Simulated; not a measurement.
# C5H8OS: one molecule under many settings

How do the results and run time of C5H8OS respond when the settings are drawn wide?

Method: the settings change from run to run; program: unnamed code, Gaussian basis.

### Step 1. The geometry

An earlier PBE0-D4 in a triple-zeta def2 set relaxation fixed the geometry.

SMILES `O=C1CCSCC1`, 15 atoms, charge 0, spin multiplicity 1.

Atoms are counted from 1 here; the program's logs count them from 0.

Bond lengths: O1–C2 1.205 Å, C2–C3 1.512 Å, C2–C7 1.511 Å, C3–C4 1.517 Å, C3–H8 1.092 Å, C3–H9 1.097 Å, C4–S5 1.815 Å, C4–H10 1.091 Å, C4–H11 1.093 Å, S5–C6 1.815 Å, C6–C7 1.518 Å, C6–H12 1.093 Å, C6–H13 1.091 Å, C7–H14 1.092 Å, C7–H15 1.097 Å. Angles: O1–C2–C3 121.9°, O1–C2–C7 121.9°, C3–C2–C7 116.2°, C2–C3–C4 112.9°, C2–C3–H8 107.8°, C2–C3–H9 107.5°, C4–C3–H8 111.6°, C4–C3–H9 109.7°, H8–C3–H9 107.1°, C3–C4–S5 113.0°, C3–C4–H10 110.5°, C3–C4–H11 110.4°, S5–C4–H10 105.8°, S5–C4–H11 109.6°, H10–C4–H11 107.4°, C4–S5–C6 100.3°, S5–C6–C7 113.0°, S5–C6–H12 109.6° and more.

### Step 2. HF/def2-TZVP

Set apart from the defaults: charge -1, multiplicity 2, restricted open-shell orbitals, atoms shaken by 0.15 Å.

File in.yaml:

```yaml
crystal:
  periodic: [false, false, false]
  atoms:
    - {symbol: O, position_ang: [-2.219317, -0.202903, -0.560580]}
    - {symbol: C, position_ang: [-1.094795, 0.100852, -0.591705]}
    - {symbol: C, position_ang: [-0.033559, -1.263226, -0.410639]}
    - {symbol: C, position_ang: [0.761875, -1.115391, 0.746631]}
    - {symbol: S, position_ang: [1.845136, 0.231443, 0.677407]}
    - {symbol: C, position_ang: [0.717028, 1.422882, -0.056808]}
    - {symbol: C, position_ang: [-0.715479, 1.186038, -0.016062]}
    - {symbol: H, position_ang: [-0.656530, -2.067106, -0.391581]}
    - {symbol: H, position_ang: [0.136766, -0.929113, -1.384219]}
    - {symbol: H, position_ang: [1.233175, -2.171957, 0.786499]}
    - {symbol: H, position_ang: [0.459750, -1.093105, 1.749141]}
    - {symbol: H, position_ang: [1.091227, 1.428359, -0.977662]}
    - {symbol: H, position_ang: [1.082691, 2.443059, 0.493371]}
    - {symbol: H, position_ang: [-1.183184, 1.924014, -0.242741]}
    - {symbol: H, position_ang: [-1.012468, 1.063329, 1.301464]}
basis:
  gaussian: {orbitals: def2-TZVP}
total_charge: -1
magnetization: {spin_polarized: false, initial_magnetization: 1}
hamiltonian: {xc: {name: HF}}
output: {forces: true}
```

The run is started by

```bash
$ dft run in.yaml --threads 2 --pin off --events-out ev --progress --plain --max-ram 22528MiB --backend cuda --devices 0, --max-vram 18GiB
```

The program printed (excerpt; [...] marks lines left out):

```text
Functional definition: HF
  name "HF"
  cite "Fock, Z. Phys. 61, 126 (1930) doi:10.1007/BF01340294"
  parent pbe
[...]
2021 factors; their error is unknown
[...]
mean field -18128.59209576 eV, -666.2134715180 hartree, gradient 1.3e-5 eV, S^2 0.750000; 0 other end points of the search recorded, 0 dependent functions left out
[...]
reference -18128.59209576 eV, -666.2134715180 hartree; 32, 31 occupied and 239, 240 virtual orbitals, 2021 factors
Total energy: -18128.59209576 eV, -666.2134715180 hartree
Atom 0 at    -2.219317    -0.202903    -0.560580 Å, force    -8.535707    -2.151365    -1.055452 eV/Å
Atom 1 at    -1.094795     0.100852    -0.591705 Å, force     2.652007    -8.145356    -2.278563 eV/Å
Atom 2 at    -0.033559    -1.263226    -0.410639 Å, force    -4.218796     4.752177    -1.478209 eV/Å
Atom 3 at     0.761875    -1.115391     0.746631 Å, force     3.837198    -4.324430     1.047946 eV/Å
Atom 4 at     1.845136     0.231443     0.677407 Å, force     1.994441     0.594532     0.486110 eV/Å
Atom 5 at     0.717028     1.422882    -0.056808 Å, force     2.767825     3.591175     4.431738 eV/Å
Atom 6 at    -0.715479     1.186038    -0.016062 Å, force     7.746107    -1.114974     9.824017 eV/Å
Atom 7 at    -0.656530    -2.067106    -0.391581 Å, force    -1.717571    -2.050837    -0.053298 eV/Å
Atom 8 at     0.136766    -0.929113    -1.384219 Å, force     2.784856    -1.035965    -1.384340 eV/Å
Atom 9 at     1.233175    -2.171957     0.786499 Å, force     0.976928     1.831770     0.244519 eV/Å
Atom 10 at     0.459750    -1.093105     1.749141 Å, force    -2.522223     0.188440     0.756161 eV/Å
Atom 11 at     1.091227     1.428359    -0.977662 Å, force     0.847866     0.813230    -3.996063 eV/Å
Atom 12 at     1.082691     2.443059     0.493371 Å, force    -1.296633    -2.324885    -1.576815 eV/Å
Atom 13 at    -1.183184     1.924014    -0.242741 Å, force    -5.813318     8.868287    -2.687423 eV/Å
Atom 14 at    -1.012468     1.063329     1.301464 Å, force     0.497021     0.508200    -2.280328 eV/Å
Dipole moment:     0.946599     0.139564     0.100806 e Å
```

Wall time 6 s (1 × H100 (card shared with other runs) with 2 threads of AMD EPYC 7R13, shared host); peak host memory 0.96 GiB.

Largest force 12.560 eV/Å.

### Step 3. LC-wPBE/aug-cc-pVDZ

Options: high accuracy.

File in.yaml:

```yaml
crystal:
  periodic: [false, false, false]
  atoms:
    - {symbol: O, position_ang: [-2.305902, -0.267115, -0.900792]}
    - {symbol: C, position_ang: [-1.190471, -0.138151, -0.464539]}
    - {symbol: C, position_ang: [-0.181879, -1.263189, -0.505556]}
    - {symbol: C, position_ang: [0.764748, -1.250585, 0.680390]}
    - {symbol: S, position_ang: [1.837065, 0.212964, 0.714680]}
    - {symbol: C, position_ang: [0.753566, 1.427143, -0.088541]}
    - {symbol: C, position_ang: [-0.719978, 1.158006, 0.154497]}
    - {symbol: H, position_ang: [-0.733198, -2.204000, -0.569793]}
    - {symbol: H, position_ang: [0.390095, -1.159954, -1.435981]}
    - {symbol: H, position_ang: [1.436707, -2.109243, 0.641230]}
    - {symbol: H, position_ang: [0.204565, -1.317416, 1.616412]}
    - {symbol: H, position_ang: [0.964584, 1.454893, -1.160511]}
    - {symbol: H, position_ang: [1.037206, 2.396387, 0.324304]}
    - {symbol: H, position_ang: [-1.345615, 1.962415, -0.238812]}
    - {symbol: H, position_ang: [-0.911495, 1.097844, 1.233010]}
basis:
  gaussian: {orbitals: aug-cc-pVDZ}
hamiltonian: {xc: {name: LC-wPBE}}
accuracy: high
output: {forces: true}
```

The run is started by

```bash
$ dft run in.yaml --threads 2 --pin off --events-out ev --progress --plain --max-ram 22528MiB --backend cpu
```

The program printed (excerpt; [...] marks lines left out):

```text
Functional definition: LC-wPBE
  name "LC-wPBE"
  cite "Vydrov & Scuseria, J. Chem. Phys. 125, 234109 (2006) doi:10.1063/1.2409292"
  cite "Heyd & Scuseria, J. Chem. Phys. 120, 7274 (2004) doi:10.1063/1.1668634"
  cite "Ernzerhof & Perdew, J. Chem. Phys. 109, 3313 (1998) doi:10.1063/1.476928"
  cite "Perdew, Burke & Ernzerhof, Phys. Rev. Lett. 77, 3865 (1996) doi:10.1103/PhysRevLett.77.3865"
  parent pbe
[...]
4598 factors; integrals over basis functions are off by at most 3.7e-9 eV
1174 factors; integrals over basis functions are off by at most 2.1e-9 eV
[...]
mean field -18191.17281559 eV, -668.5132705530 hartree, gradient 6.7e-8 eV, S^2 0.000000; 0 other end points of the search recorded, 0 dependent functions left out
[...]
reference -18191.17281559 eV, -668.5132705531 hartree; 31, 31 occupied and 206, 206 virtual orbitals, 4598 factors
[...]
Atom 5 at     0.753566     1.427143    -0.088541 Å, force     0.034252    -0.098752     0.022829 eV/Å
Atom 6 at    -0.719978     1.158006     0.154497 Å, force    -0.019994    -0.011359     0.029613 eV/Å
Atom 7 at    -0.733198    -2.204000    -0.569793 Å, force    -0.062726    -0.097898     0.015087 eV/Å
Atom 8 at     0.390095    -1.159954    -1.435981 Å, force     0.050590     0.025349    -0.087528 eV/Å
Atom 9 at     1.436707    -2.109243     0.641230 Å, force     0.063217    -0.131574    -0.027132 eV/Å
Atom 10 at     0.204565    -1.317416     1.616412 Å, force    -0.078968    -0.006030     0.118710 eV/Å
Atom 11 at     0.964584     1.454893    -1.160511 Å, force     0.021202    -0.000227    -0.140804 eV/Å
Atom 12 at     1.037206     2.396387     0.324304 Å, force     0.001687     0.139172     0.052192 eV/Å
Atom 13 at    -1.345615     1.962415    -0.238812 Å, force    -0.054022     0.084762    -0.060497 eV/Å
Atom 14 at    -0.911495     1.097844     1.233010 Å, force    -0.017616    -0.022502     0.100548 eV/Å
Dipole moment:     0.255703     0.029529     0.100781 e Å
```

Wall time 36 s (2 threads of AMD EPYC 7R13, shared host); peak memory 2.3 GiB.

Largest force 0.556 eV/Å, dipole 1.33 D.

### Step 4. B2GP-PLYP/def2-TZVP

This run has charge +1, multiplicity 2, relativity set to scalar, the search for lower states set to light.

in.yaml: that of step 3 with these lines changed.

```diff
@@ -19,5 +19,7 @@
 basis:
-  gaussian: {orbitals: aug-cc-pVDZ}
-hamiltonian: {xc: {name: LC-wPBE}}
-accuracy: high
+  gaussian: {orbitals: def2-TZVP}
+total_charge: 1
+magnetization: {spin_polarized: true, initial_magnetization: 1}
+hamiltonian: {xc: {name: B2GP-PLYP}, pseudopotentials: {relativity: scalar}}
+scf: {lower_state_search: light}
 output: {forces: true}
```

The run is started by

```bash
$ dft run in.yaml --threads 2 --pin off --events-out ev --progress --plain --max-ram 22528MiB --backend cuda --devices 0, --max-vram 18GiB
```

The program printed (excerpt; [...] marks lines left out):

```text
Functional definition: B2GP-PLYP
  name "B2GP-PLYP"
  cite "Karton, Tarnopolsky, Lamère, Schatz & Martin, J. Phys. Chem. A 112, 12868 (2008) doi:10.1021/jp801805p"
  cite "Becke, Phys. Rev. A 38, 3098 (1988) doi:10.1103/PhysRevA.38.3098"
  cite "Lee, Yang & Parr, Phys. Rev. B 37, 785 (1988) doi:10.1103/PhysRevB.37.785"
[...]
1830 factors; integrals over basis functions are off by at most 1.1e-3 eV
[...]
mean field -18195.98176184 eV, -668.6899960683 hartree, gradient 7.3e-6 eV, S^2 0.760122; 1 other end points of the search recorded, 0 dependent functions left out
11 core orbitals not correlated: weight in the atoms' cores, before any rotation towards them, 1.000 or more for the frozen orbitals, at most 0.000 for the correlated occupied ones
reference -18195.98189417 eV, -668.6900009311 hartree; 20, 19 occupied and 240, 241 virtual orbitals, 1830 factors
[...]
Atom 5 at     0.753566     1.427143    -0.088541 Å, force    -0.106082     0.388119     0.281279 eV/Å
Atom 6 at    -0.719978     1.158006     0.154497 Å, force    -0.314304    -0.242986     0.342543 eV/Å
Atom 7 at    -0.733198    -2.204000    -0.569793 Å, force     0.204215     0.035915     0.142196 eV/Å
Atom 8 at     0.390095    -1.159954    -1.435981 Å, force    -0.107883    -0.121822     0.060876 eV/Å
Atom 9 at     1.436707    -2.109243     0.641230 Å, force     0.136677     0.105607     0.189264 eV/Å
Atom 10 at     0.204565    -1.317416     1.616412 Å, force     0.228347     0.246724     0.216987 eV/Å
Atom 11 at     0.964584     1.454893    -1.160511 Å, force     0.358030    -0.177823     0.011157 eV/Å
Atom 12 at     1.037206     2.396387     0.324304 Å, force     0.247283    -0.060739    -0.040433 eV/Å
Atom 13 at    -1.345615     1.962415    -0.238812 Å, force     0.248532     0.016888     0.034214 eV/Å
Atom 14 at    -0.911495     1.097844     1.233010 Å, force    -0.061235     0.101338    -0.126543 eV/Å
Dipole moment:     1.115267     0.129252     0.435565 e Å
```

Wall time 25 s (1 × H100 (card shared with other runs) with 2 threads of AMD EPYC 7R13, shared host); peak host memory 1.8 GiB.

Largest force 0.784 eV/Å, ⟨S²⟩ 0.760.

### Step 5. B3LYP5/x2c-TZVPPall

This run has charge +1, multiplicity 2, atoms shaken by 0.08 Å, density fitting with def2-universal-jkfit.

File in.yaml:

```yaml
crystal:
  periodic: [false, false, false]
  atoms:
    - {symbol: O, position_ang: [-2.273609, -0.170033, -0.738609]}
    - {symbol: C, position_ang: [-1.158856, -0.134358, -0.437041]}
    - {symbol: C, position_ang: [-0.140547, -1.330480, -0.478591]}
    - {symbol: C, position_ang: [0.795511, -1.326490, 0.678988]}
    - {symbol: S, position_ang: [1.859550, 0.085675, 0.621320]}
    - {symbol: C, position_ang: [0.683463, 1.411495, -0.274338]}
    - {symbol: C, position_ang: [-0.663691, 1.108403, 0.202864]}
    - {symbol: H, position_ang: [-0.842252, -2.351412, -0.672469]}
    - {symbol: H, position_ang: [0.450711, -0.967870, -1.479014]}
    - {symbol: H, position_ang: [1.481468, -2.121306, 0.594067]}
    - {symbol: H, position_ang: [0.294334, -1.406316, 1.561748]}
    - {symbol: H, position_ang: [1.157498, 1.403966, -1.213429]}
    - {symbol: H, position_ang: [1.070975, 2.394043, 0.458240]}
    - {symbol: H, position_ang: [-1.282568, 1.944015, -0.123165]}
    - {symbol: H, position_ang: [-0.841172, 1.053525, 1.201132]}
basis:
  gaussian: {orbitals: x2c-TZVPPall, fitting: {mean_field: def2-universal-jkfit}}
total_charge: 1
magnetization: {spin_polarized: true, initial_magnetization: 1}
hamiltonian: {xc: {name: B3LYP5}}
output: {forces: true}
```

The command is unchanged.

The program printed (excerpt; [...] marks lines left out):

```text
Functional definition: B3LYP5
  name "B3LYP5"
  cite "Stephens, Devlin, Chabalowski & Frisch, J. Phys. Chem. 98, 11623 (1994) doi:10.1021/j100096a001"
  cite "Becke, Phys. Rev. A 38, 3098 (1988) doi:10.1103/PhysRevA.38.3098"
  cite "Lee, Yang & Parr, Phys. Rev. B 37, 785 (1988) doi:10.1103/PhysRevB.37.785"
  cite "Vosko, Wilk & Nusair, Can. J. Phys. 58, 1200 (1980) doi:10.1139/p80-159"
[...]
724 factors; integrals over basis functions are off by at most 1.3e0 eV
[...]
mean field -18217.77775077 eV, -669.4909838876 hartree, gradient 3.5e-5 eV, S^2 0.754002; 3 other end points of the search recorded, 0 dependent functions left out
[...]
reference -18217.77802269 eV, -669.4909938805 hartree; 31, 30 occupied and 309, 310 virtual orbitals, 724 factors
Total energy: -18217.77802269 eV, -669.4909938805 hartree
Relativity: scalar
[...]
Atom 5 at     0.683463     1.411495    -0.274338 Å, force     3.643753     1.708035     6.388470 eV/Å
Atom 6 at    -0.663691     1.108403     0.202864 Å, force     0.072270     1.613429    -4.170882 eV/Å
Atom 7 at    -0.842252    -2.351412    -0.672469 Å, force     2.305917     2.745048     0.554476 eV/Å
Atom 8 at     0.450711    -0.967870    -1.479014 Å, force    -1.269970    -1.675003     1.968512 eV/Å
Atom 9 at     1.481468    -2.121306     0.594067 Å, force     0.867448    -1.312990     0.061067 eV/Å
Atom 10 at     0.294334    -1.406316     1.561748 Å, force    -1.205012    -0.226212     2.821116 eV/Å
Atom 11 at     1.157498     1.403966    -1.213429 Å, force    -0.459104     0.469838    -1.517063 eV/Å
Atom 12 at     1.070975     2.394043     0.458240 Å, force    -0.728191    -2.393634    -2.512970 eV/Å
Atom 13 at    -1.282568     1.944015    -0.123165 Å, force    -0.456211    -0.115295    -0.207657 eV/Å
Atom 14 at    -0.841172     1.053525     1.201132 Å, force     0.247992    -0.177729     3.153030 eV/Å
Dipole moment:     0.573380     0.092229     0.202394 e Å
```

Wall time 14 s (1 × H100 (card shared with other runs) with 2 threads of AMD EPYC 7R13, shared host); peak host memory 0.92 GiB.

Largest force 7.550 eV/Å, ⟨S²⟩ 0.754.

### Step 6. r2SCAN0/STO-3G

This run has charge +1, multiplicity 2, density fitting with def2-universal-jkfit.

File in.yaml:

```yaml
crystal:
  periodic: [false, false, false]
  atoms:
    - {symbol: O, position_ang: [-2.305902, -0.267115, -0.900792]}
    - {symbol: C, position_ang: [-1.190471, -0.138151, -0.464539]}
    - {symbol: C, position_ang: [-0.181879, -1.263189, -0.505556]}
    - {symbol: C, position_ang: [0.764748, -1.250585, 0.680390]}
    - {symbol: S, position_ang: [1.837065, 0.212964, 0.714680]}
    - {symbol: C, position_ang: [0.753566, 1.427143, -0.088541]}
    - {symbol: C, position_ang: [-0.719978, 1.158006, 0.154497]}
    - {symbol: H, position_ang: [-0.733198, -2.204000, -0.569793]}
    - {symbol: H, position_ang: [0.390095, -1.159954, -1.435981]}
    - {symbol: H, position_ang: [1.436707, -2.109243, 0.641230]}
    - {symbol: H, position_ang: [0.204565, -1.317416, 1.616412]}
    - {symbol: H, position_ang: [0.964584, 1.454893, -1.160511]}
    - {symbol: H, position_ang: [1.037206, 2.396387, 0.324304]}
    - {symbol: H, position_ang: [-1.345615, 1.962415, -0.238812]}
    - {symbol: H, position_ang: [-0.911495, 1.097844, 1.233010]}
basis:
  gaussian: {orbitals: STO-3G, fitting: {mean_field: def2-universal-jkfit}}
total_charge: 1
magnetization: {spin_polarized: true, initial_magnetization: 1}
hamiltonian: {xc: {name: r2SCAN0}}
```

The run is started by

```bash
$ dft run in.yaml --threads 2 --pin off --events-out ev --progress --plain --max-ram 22528MiB --backend cpu
```

The program printed (excerpt; [...] marks lines left out):

```text
Functional definition: r2SCAN0
  name "r2SCAN0"
  cite "Bursch, Neugebauer, Ehlert & Grimme, J. Chem. Phys. 156, 134105 (2022) doi:10.1063/5.0086040"
  cite "Furness, Kaplan, Ning, Perdew & Sun, J. Phys. Chem. Lett. 11, 8208 (2020) doi:10.1021/acs.jpclett.0c02405"
  cite "Furness, Kaplan, Ning, Perdew & Sun, J. Phys. Chem. Lett. 11, 9248 (2020) doi:10.1021/acs.jpclett.0c03077"
  parent r2scan
[...]
724 factors; integrals over basis functions are off by at most 8.7e-3 eV
[...]
mean field -17975.62816169 eV, -660.5921506238 hartree, gradient 6.7e-5 eV, S^2 0.754499; 0 other end points of the search recorded, 0 dependent functions left out
reference -17975.62816724 eV, -660.5921508277 hartree; 31, 30 occupied and 16, 17 virtual orbitals, 724 factors
Total energy: -17975.62816724 eV, -660.5921508277 hartree
```

Wall time 3.5 s (2 threads of AMD EPYC 7R13, shared host).

⟨S²⟩ 0.754.

### Step 7. wB97M-V/6-31G*

This run has atoms shaken by 0.08 Å, density fitting with cc-pVTZ-jkfit, a grid of angular degree 11, relativity set to none.

File in.yaml:

```yaml
crystal:
  periodic: [false, false, false]
  atoms:
    - {symbol: O, position_ang: [-2.164737, -0.316524, -0.950203]}
    - {symbol: C, position_ang: [-1.168116, -0.162711, -0.370201]}
    - {symbol: C, position_ang: [-0.145510, -1.228603, -0.503884]}
    - {symbol: C, position_ang: [0.842931, -1.233675, 0.724458]}
    - {symbol: S, position_ang: [1.910279, 0.207166, 0.733799]}
    - {symbol: C, position_ang: [0.706217, 1.457068, -0.101329]}
    - {symbol: C, position_ang: [-0.735768, 1.145264, -0.046565]}
    - {symbol: H, position_ang: [-0.928476, -2.195461, -0.550781]}
    - {symbol: H, position_ang: [0.524596, -1.141160, -1.436057]}
    - {symbol: H, position_ang: [1.678973, -2.139812, 0.488839]}
    - {symbol: H, position_ang: [0.175679, -1.386728, 1.461842]}
    - {symbol: H, position_ang: [0.924456, 1.568046, -1.158424]}
    - {symbol: H, position_ang: [0.979900, 2.495390, 0.359654]}
    - {symbol: H, position_ang: [-1.368854, 1.851253, -0.287845]}
    - {symbol: H, position_ang: [-0.986993, 1.076961, 1.219012]}
basis:
  gaussian: {orbitals: "6-31G*", fitting: {mean_field: cc-pVTZ-jkfit}, final_grid: {core_spheres: 5, valence_spheres: 4, degree: 11}}
hamiltonian: {xc: {name: wB97M-V}, pseudopotentials: {relativity: none}}
output: {forces: true}
```

Same command.

The program printed (excerpt; [...] marks lines left out):

```text
Functional definition: wB97M-V
  name "wB97M-V"
  cite "Mardirossian & Head-Gordon, J. Chem. Phys. 144, 214110 (2016) doi:10.1063/1.4952647"
  cite "Becke, J. Chem. Phys. 107, 8554 (1997) doi:10.1063/1.475007"
  cite "Vydrov & Van Voorhis, J. Chem. Phys. 133, 244103 (2010) doi:10.1063/1.3521275"
  # Of w^i u^j: cxij and so on, Table III.
[...]
  gx(w, u) = 1 - cx + cx01*u + cx10*w
  gss(w, u) = css00 + css04*u^4 + css10*w + css20*w^2 + css43*w^4*u^3
  gos(w, u) = cos00 + cos10*w + (cos20 + cos21*u)*w^2 + (cos60 + cos61*u)*w^6
[...]
      + integral(e_c_pw_mod_opposite_spin*gos(b97_w_opposite, b97_u_opposite)) + vv10(b, c)
835 factors; integrals over basis functions are off by at most 1.5e-1 eV
835 factors; integrals over basis functions are off by at most 3.1e-7 eV
[...]
Atom 5 at     0.706217     1.457068    -0.101329 Å, force     2.258896     1.736236     0.641541 eV/Å
Atom 6 at    -0.735768     1.145264    -0.046565 Å, force     2.385147    -1.814634     8.617518 eV/Å
Atom 7 at    -0.928476    -2.195461    -0.550781 Å, force     2.823191     1.937688     0.048491 eV/Å
Atom 8 at     0.524596    -1.141160    -1.436057 Å, force    -1.554190    -0.028855     0.918283 eV/Å
Atom 9 at     1.678973    -2.139812     0.488839 Å, force    -2.654314     2.050537     1.326124 eV/Å
Atom 10 at     0.175679    -1.386728     1.461842 Å, force    -1.376606    -0.577830     3.793666 eV/Å
Atom 11 at     0.924456     1.568046    -1.158424 Å, force     0.768410    -0.207777    -0.382099 eV/Å
Atom 12 at     0.979900     2.495390     0.359654 Å, force    -0.650447    -1.897767    -0.622029 eV/Å
Atom 13 at    -1.368854     1.851253    -0.287845 Å, force    -3.176361     3.934541    -1.975161 eV/Å
Atom 14 at    -0.986993     1.076961     1.219012 Å, force     0.561781     0.421083    -2.699824 eV/Å
Dipole moment:     0.151748     0.112513     0.079101 e Å
```

It took 5 s on 2 threads of AMD EPYC 7R13, shared host.

Largest force 9.124 eV/Å, dipole 0.98 D.

[end of part 1 of 2]
